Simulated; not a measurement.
# Ca: stress in a strained cell

Aim: deform Ca (xy engineering shear strain of +4 %) and compute stress, forces and field gradients with LAPW, PAW and all-electron datasets made for the crystal.

Method: DFT PBE, scalar-relativistic.

## Step 1: The system as given

Symmetry: Fm-3m, No. 225, cubic system. Conventional cell: a = 5.588 Å, b = 5.588 Å, c = 5.588 Å, α = 90.00°, β = 90.00°, γ = 90.00°. Ca (site symmetry m-3m) is surrounded by 12 Ca at 3.95 Å.

Coordinates:

```
CELL_PARAMETERS angstrom
0.00000 2.79420 2.79420
2.79420 0.00000 2.79420
2.79420 2.79420 0.00000
ATOMIC_POSITIONS crystal
Ca 0.00000 0.00000 0.00000
```

## Step 2: The deformed structure

Space group Fm-3m before, Immm after.

## Step 3: LAPW, all electrons

input.yaml

```yaml
crystal:
  lattice:
    - [0.055884, 2.7942, 2.7942]
    - [2.7942, 0.055884, 2.7942]
    - [2.850084, 2.850084, 0.0]
  atoms:
    - { symbol: Ca, position: [0.0, 0.0, 0.0] }
kpoints:
  mp_grid: { grid: [11, 11, 11] }
scf:
  occupations: { method: fermi_dirac, width: 0.08 }
hamiltonian:
  xc: pbe
  pseudopotentials: { kind: all_electron, lapw: { basis_error: 0.0005 } }
output:
  forces: true
  stress: true
  eigenvalues: true
```

Log (excerpt; [...] marks lines left out):

```text
LAPW: plane waves up to 4.917 Å⁻¹, error target 5.0e-4 eV per atom; small_component_spin mean_spin; Ca in spheres of 1.936 Å, 10 of its electrons in bands, Dirac shells []
[...]
Pseudopotentials: kind: all_electron
Pseudopotential: Ca, LAPW, valence charge 10, Koelling and Harmon's equation, gaussian nucleus
Functional definition: PBE
[...]
Crystal: 1 atoms, lattice volume = 43.614 Å³
Basis set: ecut = 92.0973060379438 eV, 77 PW (Γ), exchange–correlation at level 2
Bands: 9, of which v1, the nominal top of the filled ones, is band 5 counted from 1 (4 counted from 0)
Symmetry: 8 space group operations
Space group: Immm (ITA 71), of the structure as read, at distance tolerance 3.5e-5 Å
k-points: 216 of 1331
[...]
SCF iter   1: F=—  HF=-18514.473036 eV  |F-HF|=—  |Δ(HF+E_count)|=         —  Δρ=3.39e-3  dr2=9.49e-3  ethr=9.54e-5  ⟨swp⟩=3.2  Hψ=15391  notcnv=0
[...]
SCF iter   5: F=-18514.477918 eV  HF=-18514.477918 eV  |F-HF|=2.18e-8  |Δ(HF+E_count)|=   2.49e-6  Δρ=5.81e-6  dr2=2.69e-8  ethr=6.18e-9  ⟨swp⟩=3.1  Hψ=6555  notcnv=0
[...]
the search or the solves at the SCF's close seem to have found levels that the self-consistency loop had missed (the run counts 1). By its estimate they hold under 1e-12 electrons; where the run keeps them, the occupations were computed again with them
SCF converged after 5 iterations
Free energy (F): -18514.477918 eV
[...]
E sigma→0 (E₀):  -18514.464918 eV
Entropy (-TS):   -0.026000 eV (-26.000 meV/atom)
Fermi energy:    4.992903 eV
[...]
--- Forces (eV/Å), atoms counted from 1 ---
  atom   1  Ca    -0.00000000     0.00000000     0.00000000
[...]
--- Stress (GPa, compression-positive) ---
       -0.514969      -0.596549      -0.000000
       -0.596549      -0.514969       0.000000
       -0.000000       0.000000      -0.565721
  P = ⅓ Tr σ = -0.5319 GPa (-5.319 kbar)
--- Band table (eV; the first three rows and the last of 216) ---
  k-point 0: bands = ["-37.1086", "-18.0263", "-18.0262", "-18.0255", "1.0332", "7.1645", "7.2705", "7.4134", "8.3200"]
[...]
```

Wall time 4.8 s (1 thread, shared host).

Result: pressure -0.53 GPa; no gap.

## Step 4: PAW with frozen cores

Edit input.yaml of step 3 so:

```diff
@@ -13,3 +13,3 @@
   xc: pbe
-  pseudopotentials: { kind: all_electron, lapw: { basis_error: 0.0005 } }
+  pseudopotentials: { kind: paw }
 output:
@@ -18 +18,2 @@
   eigenvalues: true
+  efg: { contact_densities: true }
```

Log (excerpt; [...] marks lines left out):

```text
[...]
Pseudopotentials: kind: paw
Pseudopotential: Ca, paw, valence charge 10, recommended cutoff 420 eV (normal)
[... 1 set-up line as earlier in the session ...]
[...]
Crystal: 1 atoms, lattice volume = 43.614 Å³
Basis set: ecut = 420 eV, 881 PW (Γ), exchange–correlation on 54×54×54 points (8 copies of the dense FFT grid, shifted against one another)
Bands: 9, of which v1, the nominal top of the filled ones, is band 5 counted from 1 (4 counted from 0)
[... 2 set-up lines as earlier in the session ...]
k-points: 216 of 1331
[...]
SCF iter   1: F=—  HF=-1816.868404 eV  |F-HF|=—  |Δ(HF+E_count)|=         —  Δρ=8.03e-4  dr2=3.96e-4  ethr=1.77e-3  ⟨swp⟩=5.9  Hψ=16040  notcnv=0
[...]
SCF iter   6: F=-1816.868578 eV  HF=-1816.868578 eV  |F-HF|=1.71e-8  |Δ(HF+E_count)|=   6.03e-8  Δρ=5.62e-6  dr2=2.91e-8  ethr=1.00e-9  ⟨swp⟩=4.9  Hψ=9756  notcnv=0
[...]
SCF converged after 6 iterations
Free energy (F): -1816.868578 eV
[...]
E sigma→0 (E₀):  -1816.855577 eV
Entropy (-TS):   -0.026001 eV (-26.001 meV/atom)
Fermi energy:    4.714815 eV
[...]
--- Forces (eV/Å), atoms counted from 1 ---
  atom   1  Ca     0.00000000     0.00000000     0.00000000
[...]
--- Stress (GPa, compression-positive) ---
       -0.515477      -0.596588      -0.000000
       -0.596588      -0.515477       0.000000
       -0.000000       0.000000      -0.566268
  P = ⅓ Tr σ = -0.5324 GPa (-5.324 kbar)
--- PAW observables at the nuclei: V_zz in 10²¹ V/m², potentials from the cell's mean, atoms counted from 1 ---
  atom   1  Ca V_zz =    +0.251463   η = 0.8814   by run symmetry: allowed
            electrostatic potential = -2209.255999 V   contact ρ = 41260.745444 e/Å³
--- Band table (eV; the first three rows and the last of 216) ---
  k-point 0: bands = ["-37.3848", "-18.3050", "-18.3047", "-18.3039", "0.7551", "6.8863", "6.9922", "7.1350", "8.0419"]
[...]
```

Run time: 2.7 s. Hardware: 1 thread, shared host.

Read from it: pressure -0.53 GPa; no gap; Vzz Ca 0.25 (η = 0.88) (10²¹ V/m²).

## Step 5: Datasets made for this crystal

Edit input.yaml of step 4 so:

```diff
@@ -13,3 +13,3 @@
   xc: pbe
-  pseudopotentials: { kind: paw }
+  pseudopotentials: { kind: all_electron, datasets: crystal }
 output:
```

Log (excerpt; [...] marks lines left out):

```text
[...]
[... 1 set-up line as earlier in the session ...]
Pseudopotential: Ca, paw, valence charge 10, recommended cutoff 200 eV (normal), Koelling and Harmon's equation, gaussian nucleus
[... 1 set-up line as earlier in the session ...]
[...]
Crystal: 1 atoms, lattice volume = 43.614 Å³
Basis set: ecut = 200 eV, 283 PW (Γ), exchange–correlation on 40×40×40 points (8 copies of the dense FFT grid, shifted against one another)
Bands: 9, of which v1, the nominal top of the filled ones, is band 5 counted from 1 (4 counted from 0)
[... 2 set-up lines as earlier in the session ...]
k-points: 216 of 1331
[...]
SCF iter   1: F=—  HF=-18514.464590 eV  |F-HF|=—  |Δ(HF+E_count)|=         —  Δρ=8.22e-3  dr2=2.83e-2  ethr=2.67e-4  ⟨swp⟩=5.4  Hψ=14322  notcnv=0
[...]
In the spheres:  the bands' charges fall short by 3.7e-7 e at most (sound up to 1e-3)
Fermi energy:    4.992751 eV
[...]
  The terms above E_closure are by the made datasets' own strengths, without shells solved beside the bands.
--- Forces (eV/Å), atoms counted from 1 ---
  atom   1  Ca     0.00000000    -0.00000000     0.00000000
[...]
--- Stress (GPa, compression-positive) ---
       -0.516927      -0.596610      -0.000000
       -0.596610      -0.516927       0.000000
       -0.000000       0.000000      -0.567706
  P = ⅓ Tr σ = -0.5339 GPa (-5.339 kbar)
--- PAW observables at the nuclei: V_zz in 10²¹ V/m², potentials from the cell's mean, atoms counted from 1 ---
  atom   1  Ca V_zz =    +0.250768   η = 0.8809   by run symmetry: allowed
            electrostatic potential = -2209.269969 V   contact ρ = 41305.095952 e/Å³
--- Band table (eV; the first three rows and the last of 216) ---
  k-point 0: bands = ["-37.1085", "-18.0262", "-18.0261", "-18.0254", "1.0330", "7.1643", "7.2703", "7.4130"]
[...]
```

It took 8.3 s on 1 thread, shared host.

Read from it: pressure -0.53 GPa; no gap; Vzz Ca 0.25 (η = 0.88) (10²¹ V/m²).

## Step 6: Stress and forces compared

Stress (GPa, compression positive):

```tsv
method	xx	yy	zz	yz	xz	xy
LAPW	-0.51	-0.51	-0.57	0.00	0.00	-0.60
PAW	-0.52	-0.52	-0.57	0.00	0.00	-0.60
crystal datasets	-0.52	-0.52	-0.57	0.00	0.00	-0.60
```

| method | pressure (GPa) | Vzz Ca (10²¹ V/m²) | SCF cycles, all passes | time |
| --- | --- | --- | --- | --- |
| LAPW | -0.53 | – | 5 | 4.8 s |
| PAW | -0.53 | 0.25 | 6 | 2.7 s |
| crystal datasets | -0.53 | 0.25 | 7 | 8.3 s |

## Step 7: What came out

```
                                 quantity                                              value
                                 pressure  LAPW -0.53, PAW -0.53, crystal datasets -0.53 GPa
largest shear or deviatoric stress (LAPW)                                           0.60 GPa
```

What this shows: The largest part of the stress beyond the pressure is 0.60 GPa in size, in the xy component. No run of the undeformed cell stands beside it, so the pressure holds what the given cell had before the change. PAW: stress within 0.01 GPa of LAPW. Crystal datasets: stress within 0.01 GPa of LAPW.
